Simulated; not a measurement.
# Ta2C: energy landscapes, part 2 of 3

Aim: for Ta2C, disturb the structure and relax it again and break the symmetry and see whether a relaxation comes back.

DFT r2SCAN, scalar-relativistic, plane waves, PAW. Earlier steps stand in the parts before.

**5. Relaxation of the disturbed structure**

Contents of input.yaml:

```yaml
crystal:
  lattice:
    - [-3.1101644559, 0.0, 0.0]
    - [0.0, 0.0, -4.9422989471]
    - [0.0, -5.3869628574, 0.0]
  atoms:
    - { symbol: Ta, position: [0.5108302504, 0.7644959956, 0.1761780764] }
    - { symbol: Ta, position: [-0.0108302504, 0.728376846, 0.657155257] }
    - { symbol: Ta, position: [0.0052813224, 0.2808546449, 0.3162678687] }
    - { symbol: Ta, position: [0.4947186776, 0.2262725135, 0.8503987979] }
    - { symbol: C, position: [0.5560060205, -0.018929409, 0.5265078996] }
    - { symbol: C, position: [-0.0560060205, 0.018929409, 0.9734921004] }
basis:
  ecutwfc: 500
kpoints:
  mp_grid: { grid: [12, 8, 6] }
hamiltonian:
  xc: r2scan
scf:
  occupations: { method: gaussian, width: 0.15 }
output:
  forces: true
  stress: true
  eigenvalues: true
relax:
  adjacent_minimum: "off"
  f_tol: 0.01
  max_steps: 80
  cell: { stress_tol: 0.1 }
```

Started as:

```bash
dft run input.yaml --threads 2 --pin off --max-ram 5120MiB --backend cpu --events-out ev --progress --plain --runs-dir out
```

The log of the run:

```text
Warning: RAYON_NUM_THREADS=2 ignored (pool sized by the plan → 2); use --threads N
Engine: dft, x86_64-unknown-linux-gnu
Pseudopotentials: kind: paw
Pseudopotential: Ta, paw, valence charge 13, recommended cutoff 500 eV (meta_gga), Ta.paw
Pseudopotential: C, paw, valence charge 4, recommended cutoff 500 eV (meta_gga), C.paw
Functional definition: r2SCAN
  parameter k0 = 0.174
  parameter k1 = 0.065
  parameter a1 = 4.9479
  exchange = r2scan_x(k0 = k0, k1 = k1, a1 = a1)
  correlation = r2scan_c
Crystal: 6 atoms, lattice volume = 82.805 Å³
Basis set: ecut = 500 eV, 2131 PW (Γ), exchange–correlation on 96×160×160 points (64 copies of the dense FFT grid, shifted against one another)
Bands: 36, of which v1, the nominal top of the filled ones, is band 30 counted from 1 (29 counted from 0)
Symmetry: 1 space group operations
Space group: P1 (ITA 1), of the structure as read, at distance tolerance 4.4e-5 Å
k-points: 292 of 576 (time reversal used)
Non-local potential: Ta, projectors of the file, l = 0: 3, l = 1: 2, l = 2: 2, l = 3: 1
Non-local potential: C, projectors of the file, l = 0: 2, l = 1: 2, l = 2: 1
PAW form: soft (Blöchl's): semilocal exchange-correlation on the pseudo side does not see the compensation charge
PAW frozen core: Ta, regenerated for the run's functional (the file was generated under x = pbe(κ = 0.804, μ = 0.2195149727645171), c = pbe(β = 0.06672455060314922))
PAW frozen core: C, regenerated for the run's functional (the file was generated under x = pbe(κ = 0.804, μ = 0.2195149727645171), c = pbe(β = 0.06672455060314922))
PAW one-centre angular grid: Ta, 590 points (default); XC on 160 Gauss nodes
PAW one-centre angular grid: C, 302 points (default); XC on 239 of its mesh's 2573 points in the sphere
Initial density: superposition of atomic densities (neutral atoms: chi_scale 0, normalization atom), corrected by the library's trained network
Initial wavefunctions: pseudopotential atomic-orbital guess
Functional: x = r2scan, c = r2scan; τ floored in thin density (d = 2e-4 eV/Å³)
SCF iter   1: F=—  HF=-40282.533211 eV  |F-HF|=—  |Δ(HF+E_count)|=         —  Δρ=9.57e-3  dr2=6.62e-2  dr2_τ=4.33e-1  ethr=1.77e-3  ⟨swp⟩=5.3  Hψ=41799  notcnv=0
preconditioner: auto → Kerker (q_TF=auto, 2.586 Å⁻¹)  [metal: Δε(μ)=0.005 eV  Ē_g=7.020 eV  σ=0.150 eV  W_gap=0.02  n_scr=22 (ndim 8)  ℏωp=21.6 eV  f_vac=0.000  D(μ)=1.71/eV (n_scr^D=8)]
SCF iter   2: F=—  HF=-40282.659713 eV  |F-HF|=—  |Δ(HF+E_count)|=   1.27e-1  Δρ=6.57e-3  dr2=2.84e-2  dr2_τ=1.67e-3  ethr=1.10e-4  ⟨swp⟩=2.0  Hψ=17047  notcnv=0  defer=1
SCF iter   3: F=—  HF=-40282.663330 eV  |F-HF|=—  |Δ(HF+E_count)|=   3.62e-3  Δρ=1.76e-3  dr2=3.88e-3  dr2_τ=5.22e-4  ethr=4.74e-5  ⟨swp⟩=2.0  Hψ=14321  notcnv=0  defer=1
SCF iter   4: F=—  HF=-40282.662723 eV  |F-HF|=—  |Δ(HF+E_count)|=   6.07e-4  Δρ=4.95e-4  dr2=3.52e-4  dr2_τ=3.95e-5  ethr=6.47e-6  ⟨swp⟩=2.0  Hψ=14315  notcnv=0  defer=1
SCF iter   5: F=—  HF=-40282.662696 eV  |F-HF|=—  |Δ(HF+E_count)|=   2.65e-5  Δρ=1.40e-4  dr2=3.22e-5  dr2_τ=3.05e-6  ethr=5.86e-7  ⟨swp⟩=2.0  Hψ=13746  notcnv=0  defer=1
SCF iter   6: F=—  HF=-40282.662694 eV  |F-HF|=—  |Δ(HF+E_count)|=   1.59e-6  Δρ=5.94e-5  dr2=4.65e-6  dr2_τ=5.33e-7  ethr=5.37e-8  ⟨swp⟩=2.0  Hψ=14282  notcnv=0  defer=6
SCF iter   7: F=—  HF=-40282.662694 eV  |F-HF|=—  |Δ(HF+E_count)|=   2.11e-7  Δρ=1.43e-5  dr2=2.37e-7  dr2_τ=2.80e-8  ethr=7.75e-9  ⟨swp⟩=2.0  Hψ=14339  notcnv=0  defer=8
SCF iter   8: F=-40282.662694 eV  HF=-40282.662694 eV  |F-HF|=1.22e-8  |Δ(HF+E_count)|=   2.97e-8  Δρ=3.49e-6  dr2=2.04e-8  dr2_τ=3.10e-9  ethr=1.67e-10  ⟨swp⟩=10.0  Hψ=45969  notcnv=0
SCF 1 converged in 8 iterations: F = -40282.662694 eV  dr2 = 2.04e-8
relax step   1: F+E_penalty+E_count = -40282.66269425 eV  Δ(F+E_penalty+E_count) = +0.000e0 eV  max|allowed force component| = 5.047e0 eV/Å  Δτ_max = 0.0000 Å  P = +10.254 GPa  Ω = 82.805 Å³  (8 SCF iters, dr2 threshold 1.00e-7 eV, accepted)
Crystal: 6 atoms, lattice volume = 83.149 Å³
Basis set: ecut = 500 eV, 2127 PW (Γ), exchange–correlation on 96×160×160 points (64 copies of the dense FFT grid, shifted against one another)
Initial density: handed on by an earlier stage of this run
Initial wavefunctions: those handed on with the density
iter 1 solved again at ethr=1.63e-3 eV; its pass at ethr=3.10e-3 eV (dr2=9.77e-1 eV) is discarded
SCF iter   1: F=—  HF=-40282.875047 eV  |F-HF|=—  |Δ(HF+E_count)|=         —  Δρ=2.65e-2  dr2=9.92e-1  dr2_τ=7.39e0  ethr=1.63e-3  ⟨swp⟩=1.0  Hψ=63692  notcnv=0
preconditioner: auto → Kerker (q_TF=auto, 2.584 Å⁻¹)  [metal: Δε(μ)=0.011 eV  Ē_g=7.060 eV  σ=0.150 eV  W_gap=0.04  n_scr=22 (ndim 8)  ℏωp=21.5 eV  f_vac=0.000  D(μ)=1.32/eV (n_scr^D=4)]
SCF iter   2: F=—  HF=-40284.429974 eV  |F-HF|=—  |Δ(HF+E_count)|=    1.55e0  Δρ=1.53e-2  dr2=2.95e-1  dr2_τ=8.48e-3  ethr=1.63e-3  ⟨swp⟩=2.7  Hψ=18909  notcnv=0
SCF iter   3: F=—  HF=-40284.395982 eV  |F-HF|=—  |Δ(HF+E_count)|=   3.40e-2  Δρ=4.19e-3  dr2=2.61e-2  dr2_τ=3.95e-3  ethr=4.92e-4  ⟨swp⟩=2.0  Hψ=17045  notcnv=0  defer=165
SCF iter   4: F=—  HF=-40284.393483 eV  |F-HF|=—  |Δ(HF+E_count)|=   2.50e-3  Δρ=1.61e-3  dr2=4.15e-3  dr2_τ=3.03e-4  ethr=4.36e-5  ⟨swp⟩=2.2  Hψ=14802  notcnv=0  defer=166
SCF iter   5: F=—  HF=-40284.393129 eV  |F-HF|=—  |Δ(HF+E_count)|=   3.54e-4  Δρ=5.60e-4  dr2=5.12e-4  dr2_τ=5.58e-5  ethr=6.92e-6  ⟨swp⟩=2.1  Hψ=14148  notcnv=0  defer=166
SCF iter   6: F=—  HF=-40284.393120 eV  |F-HF|=—  |Δ(HF+E_count)|=   8.68e-6  Δρ=1.99e-4  dr2=4.86e-5  dr2_τ=7.01e-6  ethr=8.53e-7  ⟨swp⟩=2.0  Hψ=14096  notcnv=0  defer=192
SCF iter   7: F=—  HF=-40284.393119 eV  |F-HF|=—  |Δ(HF+E_count)|=   8.39e-7  Δρ=6.18e-5  dr2=5.33e-6  dr2_τ=2.56e-7  ethr=8.10e-8  ⟨swp⟩=2.0  Hψ=14575  notcnv=0  defer=203
SCF iter   8: F=-40284.393119 eV  HF=-40284.393119 eV  |F-HF|=1.44e-7  |Δ(HF+E_count)|=   3.62e-7  Δρ=1.48e-5  dr2=3.07e-7  dr2_τ=5.13e-8  ethr=1.00e-9  ⟨swp⟩=8.9  Hψ=55838  notcnv=0
SCF 2 converged in 8 iterations: F = -40284.393119 eV  dr2 = 3.07e-7
relax step   2: F+E_penalty+E_count = -40284.39311932 eV  Δ(F+E_penalty+E_count) = -1.730e0 eV  max|allowed force component| = 1.865e0 eV/Å  Δτ_max = 0.1928 Å  P = +1.559 GPa  Ω = 83.149 Å³  energy of the carried Pulay correction = -1.325e-4 eV  (8 SCF iters, dr2 threshold 6.00e-7 eV, accepted)
Crystal: 6 atoms, lattice volume = 82.843 Å³
iter 1 solved again at ethr=3.79e-4 eV; its pass at ethr=3.10e-3 eV (dr2=2.28e-1 eV) is discarded
SCF iter   1: F=—  HF=-40284.455413 eV  |F-HF|=—  |Δ(HF+E_count)|=         —  Δρ=1.39e-2  dr2=2.27e-1  dr2_τ=1.21e0  ethr=3.79e-4  ⟨swp⟩=1.0  Hψ=59566  notcnv=0
preconditioner: auto → Kerker (q_TF=auto, 2.585 Å⁻¹)  [metal: Δε(μ)=0.038 eV  Ē_g=7.078 eV  σ=0.150 eV  W_gap=0.14  n_scr=22 (ndim 8)  ℏωp=21.6 eV  f_vac=0.000  D(μ)=1.18/eV (n_scr^D=4)]
SCF iter   2: F=—  HF=-40284.818488 eV  |F-HF|=—  |Δ(HF+E_count)|=   3.63e-1  Δρ=8.18e-3  dr2=6.48e-2  dr2_τ=1.88e-3  ethr=3.78e-4  ⟨swp⟩=2.1  Hψ=18490  notcnv=0  defer=1
SCF iter   3: F=—  HF=-40284.807980 eV  |F-HF|=—  |Δ(HF+E_count)|=   1.05e-2  Δρ=1.94e-3  dr2=6.08e-3  dr2_τ=9.81e-4  ethr=1.08e-4  ⟨swp⟩=2.0  Hψ=14573  notcnv=0  defer=1
SCF iter   4: F=—  HF=-40284.807597 eV  |F-HF|=—  |Δ(HF+E_count)|=   3.83e-4  Δρ=7.59e-4  dr2=6.15e-4  dr2_τ=2.70e-5  ethr=1.01e-5  ⟨swp⟩=2.0  Hψ=14518  notcnv=0  defer=1
SCF iter   5: F=—  HF=-40284.807614 eV  |F-HF|=—  |Δ(HF+E_count)|=   1.67e-5  Δρ=2.24e-4  dr2=7.39e-5  dr2_τ=9.37e-6  ethr=1.03e-6  ⟨swp⟩=2.4  Hψ=16029  notcnv=0  defer=1
SCF iter   6: F=—  HF=-40284.807613 eV  |F-HF|=—  |Δ(HF+E_count)|=   2.67e-7  Δρ=6.53e-5  dr2=6.38e-6  dr2_τ=1.05e-6  ethr=1.23e-7  ⟨swp⟩=2.0  Hψ=14520  notcnv=0  defer=1
SCF iter   7: F=—  HF=-40284.807614 eV  |F-HF|=—  |Δ(HF+E_count)|=   1.24e-7  Δρ=2.39e-5  dr2=7.76e-7  dr2_τ=3.29e-8  ethr=1.06e-8  ⟨swp⟩=2.0  Hψ=14604  notcnv=0  defer=1
SCF iter   8: F=-40284.807614 eV  HF=-40284.807614 eV  |F-HF|=2.25e-8  |Δ(HF+E_count)|=   9.67e-8  Δρ=4.87e-6  dr2=3.80e-8  dr2_τ=8.07e-9  ethr=1.00e-9  ⟨swp⟩=8.0  Hψ=47411  notcnv=0
SCF 3 converged in 8 iterations: F = -40284.807614 eV  dr2 = 3.80e-8
relax step   3: F+E_penalty+E_count = -40284.80761360 eV  Δ(F+E_penalty+E_count) = -4.145e-1 eV  max|allowed force component| = 1.016e-1 eV/Å  Δτ_max = 0.1278 Å  P = +0.082 GPa  Ω = 82.843 Å³  energy of the carried Pulay correction = -1.486e-5 eV  (8 SCF iters, dr2 threshold 6.00e-7 eV, accepted)
Crystal: 6 atoms, lattice volume = 82.876 Å³
iter 1 solved again at ethr=2.12e-6 eV; its pass at ethr=3.10e-3 eV (dr2=1.27e-3 eV) is discarded
SCF iter   1: F=—  HF=-40284.805689 eV  |F-HF|=—  |Δ(HF+E_count)|=         —  Δρ=8.75e-4  dr2=1.04e-3  dr2_τ=6.49e-3  ethr=2.12e-6  ⟨swp⟩=2.5  Hψ=53909  notcnv=0
preconditioner: auto → Kerker (q_TF=auto, 2.585 Å⁻¹)  [metal: Δε(μ)=0.027 eV  Ē_g=7.073 eV  σ=0.150 eV  W_gap=0.10  n_scr=22 (ndim 8)  ℏωp=21.6 eV  f_vac=0.000  D(μ)=1.11/eV (n_scr^D=4)]
SCF iter   2: F=—  HF=-40284.809162 eV  |F-HF|=—  |Δ(HF+E_count)|=   3.47e-3  Δρ=4.32e-4  dr2=2.25e-4  dr2_τ=6.94e-6  ethr=1.74e-6  ⟨swp⟩=2.0  Hψ=18111  notcnv=0
SCF iter   3: F=—  HF=-40284.809146 eV  |F-HF|=—  |Δ(HF+E_count)|=   1.52e-5  Δρ=1.43e-4  dr2=2.37e-5  dr2_τ=3.07e-6  ethr=3.76e-7  ⟨swp⟩=2.0  Hψ=14581  notcnv=0
SCF iter   4: F=—  HF=-40284.809144 eV  |F-HF|=—  |Δ(HF+E_count)|=   2.43e-6  Δρ=6.57e-5  dr2=7.03e-6  dr2_τ=1.82e-7  ethr=3.96e-8  ⟨swp⟩=2.3  Hψ=15049  notcnv=0
SCF iter   5: F=-40284.809143 eV  HF=-40284.809143 eV  |F-HF|=1.06e-7  |Δ(HF+E_count)|=   1.24e-6  Δρ=1.74e-5  dr2=3.30e-7  dr2_τ=1.13e-8  ethr=1.00e-9  ⟨swp⟩=4.9  Hψ=50958  notcnv=0
SCF 4 converged in 5 iterations: F = -40284.809143 eV  dr2 = 3.30e-7
relax step   4: F+E_penalty+E_count = -40284.80914266 eV  Δ(F+E_penalty+E_count) = -1.529e-3 eV  max|allowed force component| = 1.857e-2 eV/Å  Δτ_max = 0.0043 Å  P = -0.249 GPa  Ω = 82.876 Å³  energy of the carried Pulay correction = -2.736e-5 eV  (5 SCF iters, dr2 threshold 6.00e-7 eV, accepted)
Crystal: 6 atoms, lattice volume = 82.800 Å³
iter 1 solved again at ethr=9.92e-8 eV; its pass at ethr=3.10e-3 eV (dr2=5.95e-5 eV) is discarded
SCF iter   1: F=—  HF=-40284.809121 eV  |F-HF|=—  |Δ(HF+E_count)|=         —  Δρ=2.35e-4  dr2=5.08e-5  dr2_τ=4.39e-4  ethr=9.92e-8  ⟨swp⟩=3.3  Hψ=57665  notcnv=0
preconditioner: auto → Kerker (q_TF=auto, 2.586 Å⁻¹)  [metal: Δε(μ)=0.039 eV  Ē_g=7.084 eV  σ=0.150 eV  W_gap=0.14  n_scr=22 (ndim 8)  ℏωp=21.6 eV  f_vac=0.000  D(μ)=1.11/eV (n_scr^D=4)]
SCF iter   2: F=—  HF=-40284.809399 eV  |F-HF|=—  |Δ(HF+E_count)|=   2.78e-4  Δρ=1.35e-4  dr2=1.47e-5  dr2_τ=4.92e-7  ethr=8.47e-8  ⟨swp⟩=2.0  Hψ=18123  notcnv=0
SCF iter   3: F=—  HF=-40284.809399 eV  |F-HF|=—  |Δ(HF+E_count)|=   7.05e-8  Δρ=4.39e-5  dr2=1.47e-6  dr2_τ=5.39e-7  ethr=2.44e-8  ⟨swp⟩=2.0  Hψ=14588  notcnv=0
SCF iter   4: F=-40284.809399 eV  HF=-40284.809399 eV  |F-HF|=2.23e-8  |Δ(HF+E_count)|=   1.57e-7  Δρ=1.86e-5  dr2=2.27e-7  dr2_τ=1.30e-8  ethr=8.86e-10  ⟨swp⟩=7.1  Hψ=42011  notcnv=0
SCF 5 converged in 4 iterations: F = -40284.809399 eV  dr2 = 2.27e-7
relax step   5: F+E_penalty+E_count = -40284.80939914 eV  Δ(F+E_penalty+E_count) = -2.565e-4 eV  max|allowed force component| = 5.878e-3 eV/Å  Δτ_max = 0.0010 Å  P = +0.041 GPa  Ω = 82.800 Å³  energy of the carried Pulay correction = +1.817e-6 eV  (4 SCF iters, dr2 threshold 5.32e-7 eV, accepted)
Initial wavefunctions: pseudopotential atomic-orbital guess (no wavefunctions were taken with the density)
iter 1 solved again at ethr=1.21e-8 eV; its pass at ethr=3.10e-3 eV (dr2=7.27e-6 eV) is discarded
SCF iter   1: F=—  HF=-40284.809398 eV  |F-HF|=—  |Δ(HF+E_count)|=         —  Δρ=1.86e-5  dr2=2.23e-7  dr2_τ=1.54e-8  ethr=1.21e-8  ⟨swp⟩=4.1  Hψ=77315  notcnv=0
preconditioner: auto → Kerker (q_TF=auto, 2.586 Å⁻¹)  [metal: Δε(μ)=0.037 eV  Ē_g=7.083 eV  σ=0.150 eV  W_gap=0.14  n_scr=22 (ndim 8)  ℏωp=21.6 eV  f_vac=0.000  D(μ)=1.12/eV (n_scr^D=4)]
SCF iter   2: F=—  HF=-40284.809399 eV  |F-HF|=—  |Δ(HF+E_count)|=   1.06e-6  Δρ=1.14e-5  dr2=9.05e-8  dr2_τ=3.33e-9  ethr=3.72e-10  ⟨swp⟩=2.0  Hψ=13743  notcnv=0
SCF iter   3: F=—  HF=-40284.809399 eV  |F-HF|=—  |Δ(HF+E_count)|=   1.55e-8  Δρ=1.97e-6  dr2=3.86e-9  dr2_τ=5.29e-10  ethr=1.51e-10  ⟨swp⟩=2.0  Hψ=14029  notcnv=0
SCF iter   4: F=-40284.809399 eV  HF=-40284.809399 eV  |F-HF|=5.82e-11  |Δ(HF+E_count)|=  5.46e-10  Δρ=4.04e-7  dr2=7.99e-11  dr2_τ=3.61e-12  ethr=1.00e-12  ⟨swp⟩=5.2  Hψ=49276  notcnv=0
SCF 6 converged in 4 iterations: F = -40284.809399 eV  dr2 = 7.99e-11
relax step   6: F+E_penalty+E_count = -40284.80939912 eV  Δ(F+E_penalty+E_count) = +1.801e-8 eV  max|allowed force component| = 5.919e-3 eV/Å  Δτ_max = 0.0000 Å  P = +0.041 GPa  Ω = 82.800 Å³  stress off target by 6.97e-2 GPa  SCF on the basis re-selected at this cell (its energy is not comparable with the rows above)  (4 SCF iters)
basis re-selected at this cell: Δ(F+E_penalty+E_count) = +1.801e-8 eV, ΔP = -0.001 GPa vs the last step (what re-selecting the basis moved, of the pressure what is left beyond the Pulay correction that the steps carried, after the strain that the cell walked since its last selection, with what the two solves' SCF thresholds leave and, on support functions, any second-order correction that the steps lacked; it is no measure of the basis error at this ecutwfc). This SCF's stress stands 6.97e-2 GPa from its target on what of the cell is left free (relax.cell.stress_tol is 1.00e-1 GPa) and its largest allowed force component is 5.92e-3 eV/Å (relax.f_tol is 1.00e-2 eV/Å): within both
SCF converged after 4 iterations
Free energy (F): -40284.809399 eV
Harris-Foulkes:  -40284.809399 eV  (|F-HF|=5.82e-11)
Internal energy: -40284.796834 eV  (E = F + TS)
E sigma→0 (E₀):  -40284.803116 eV
Entropy (-TS):   -0.012565 eV (-2.094 meV/atom)
Fermi energy:    18.515563 eV
--- Per-component energies (eV) ---
  E_band       = -440.409579
  E_kinetic    = 1646.661419
  E_local      = -2371.408972  (includes V_loc(G=0)·N_el)
  E_nonlocal   = 109.392732
  E_hartree    = 820.343223
  E_xc         = -915.325848
  E_vxc        = -1021.733973  (∫ρ·V_xc dr)
  E_paw        = -33893.159673  (= ΣΔE_a)
  E_vpaw       = -495.009960  (= ΣTr[D̂ρ^β])
  E_aug_tail   = 0.000325  (compensation charges beyond the density's cutoff)
  E_vtau       = 51.002345  (kinetic-family band-sum trace: ∫τ·v_τ [+ j·A + Jᵃ·Aᵃ] dr)
  E_ewald      = -5678.225372
  E_core_change = -3.074669  (= ΣΔE_core)
  E_smearing   = -0.012565  (= −TS)
  E_closure    = 0.000000  (closes the sum)
  Σ components = -40284.809399   (vs F -40284.809399, Δ=0.00e0)
--- Forces (eV/Å), atoms counted from 1 ---
  atom   1  Ta     0.00074858     0.00160842     0.00569432
  atom   2  Ta     0.00053269     0.00140528     0.00555485
  atom   3  Ta    -0.00063352    -0.00183978    -0.00554882
  atom   4  Ta    -0.00044325    -0.00104923    -0.00591857
  atom   5  C      0.00016586     0.00029352    -0.00008179
  atom   6  C     -0.00037044    -0.00041830     0.00030000
  max |Σ_I F_I| component: 9.48e-8 eV/Å
--- Stress (GPa, compression-positive) ---
        0.025066       0.002722      -0.003474
        0.002722       0.030184      -0.010906
       -0.003474      -0.010906       0.066274
  P = ⅓ Tr σ = 0.0405 GPa (0.405 kbar)
--- Band table (eV; the first three rows and the last of 292) ---
  k-point 0: bands = ["-51.3279", "-51.2646", "-51.2540", "-51.2398", "-17.6688", "-17.5889", "-17.4158", "-17.2673", "-17.1560", "-16.9709", "-16.9610", "-16.9603", "-16.9271", "-16.8464", "-16.8459", "-16.7580", "4.6177", "6.3619", "11.3198", "11.3901", "13.8292", "14.2278", "14.6173", "14.6595", "14.6611", "14.9953", "16.3729", "18.0459", "18.5269", "19.0239", "19.0253", "19.6668", "19.6780", "20.9421", "20.9473", "21.3470"]
  k-point 1: bands = ["-51.3242", "-51.2701", "-51.2525", "-51.2395", "-17.6491", "-17.5483", "-17.3806", "-17.3103", "-17.1440", "-17.0028", "-16.9759", "-16.9397", "-16.9208", "-16.8878", "-16.8498", "-16.7651", "4.7503", "6.2737", "11.4521", "11.5200", "13.7562", "13.8994", "14.2854", "14.6804", "14.7576", "15.4923", "16.3466", "17.8960", "18.3462", "18.6782", "19.2073", "19.3404", "19.4429", "21.2168", "21.3750", "21.3906"]
  k-point 2: bands = ["-51.3139", "-51.2833", "-51.2487", "-51.2405", "-17.5927", "-17.4445", "-17.3952", "-17.2812", "-17.1186", "-17.1108", "-17.0145", "-16.9982", "-16.9040", "-16.8804", "-16.8622", "-16.7875", "5.1070", "6.0015", "11.6850", "12.0542", "12.9971", "13.4623", "14.4339", "14.6888", "15.1388", "15.7309", "16.3346", "17.3007", "17.6772", "18.3347", "19.2478", "19.5584", "19.8285", "20.3444", "21.1240", "21.7318"]
  k-point 291: bands = ["-51.2529", "-51.2529", "-51.2516", "-51.2516", "-17.6395", "-17.6395", "-17.6096", "-17.6095", "-17.0478", "-17.0478", "-17.0373", "-17.0373", "-16.9985", "-16.9985", "-16.9819", "-16.9817", "6.2515", "6.2516", "11.3906", "11.3909", "13.5648", "13.5649", "14.6673", "14.6675", "15.8773", "15.8775", "16.9875", "16.9882", "17.2761", "17.2768", "19.9687", "19.9692", "19.9972", "19.9974", "22.9701", "22.9703"]
--- Relaxed structure (5 steps of the walk, 5 accepted, 1 SCFs on fresh bases) ---
  F+E_penalty+E_count = -40284.80939912 eV   max|allowed force component| = 5.919e-3 eV/Å   (the final SCF, on the basis selected at the relaxed cell)
  cell:  # Å, volume = 82.8002 Å³
    - [-3.1110078074497824, 6.0568903364408595e-6, -7.143171295908148e-5]
    - [-0.00011351067917887906, -0.0014732292466740026, -4.940373466168685]
    - [1.0490841798367264e-5, -5.387295533273522, -0.001605777254110658]
  atoms:
    - { symbol: Ta, position: [0.5000298765052572, 0.7465053510903299, 0.16684910198179134] }
    - { symbol: Ta, position: [2.796639416261952e-5, 0.7465017735912824, 0.6668471149672391] }
    - { symbol: Ta, position: [-2.8356284558449514e-5, 0.25349698137477134, 0.3331498599075239] }
    - { symbol: Ta, position: [0.4999729142200172, 0.25349417147349057, 0.8331547743088564] }
    - { symbol: C, position: [0.5000029181126513, -5.453272877537722e-7, 0.5000031507698448] }
    - { symbol: C, position: [-5.318947529927291e-6, 2.267797413919696e-6, 0.9999959980647444] }
```

Run time: 3.8 min. Hardware: 2 threads of Intel Xeon 6975P-C (Granite Rapids), shared host; peak memory 1.2 GiB.

The steps of the relaxation:

```csv
step,energy from step 1 (eV/cell),largest force component (eV/Å),pressure (GPa),volume (Å³)
1,0.0000,5.0467,10.25,82.80
2,-1.7304,1.8654,1.56,83.15
3,-2.1449,0.1016,0.08,82.84
4,-2.1464,0.0186,-0.25,82.88
5,-2.1467,0.0059,0.04,82.80
6,-2.1467,0.0059,0.04,82.80
```

Step 1 is the start. Step 6 repeats the geometry before it on a plane-wave basis chosen anew for that cell, so its energy need not be comparable with the rows above.

|  | before | after | change |
| --- | --- | --- | --- |
| a (Å) | 3.110 | 3.111 | 0.0 % |
| b (Å) | 4.942 | 4.940 | 0.0 % |
| c (Å) | 5.387 | 5.387 | 0.0 % |
| α (°) | 90.00 | 89.97 | 0.0 % |
| volume (Å³/atom) | 13.80 | 13.80 | 0.0 % |
| shortest distance (Å) | 1.855 | 2.189 | +18.0 % |
| space group (0.01 Å) | P1 | P-3m1 | changed |

**6. Breaking the symmetry**

All Ta atoms moved 0.04 Å in one direction. Displacements in the unstrained cell, with the mean shift removed:

| atom | ux (Å) | uy (Å) | uz (Å) |
| --- | --- | --- | --- |
| Ta1 | -0.006 | -0.010 | -0.006 |
| Ta2 | -0.006 | -0.010 | -0.006 |
| Ta3 | -0.006 | -0.010 | -0.006 |
| Ta4 | -0.006 | -0.010 | -0.006 |
| C5 | 0.013 | 0.020 | 0.012 |
| C6 | 0.013 | 0.020 | 0.012 |

(Continued in part 3 of 3.)
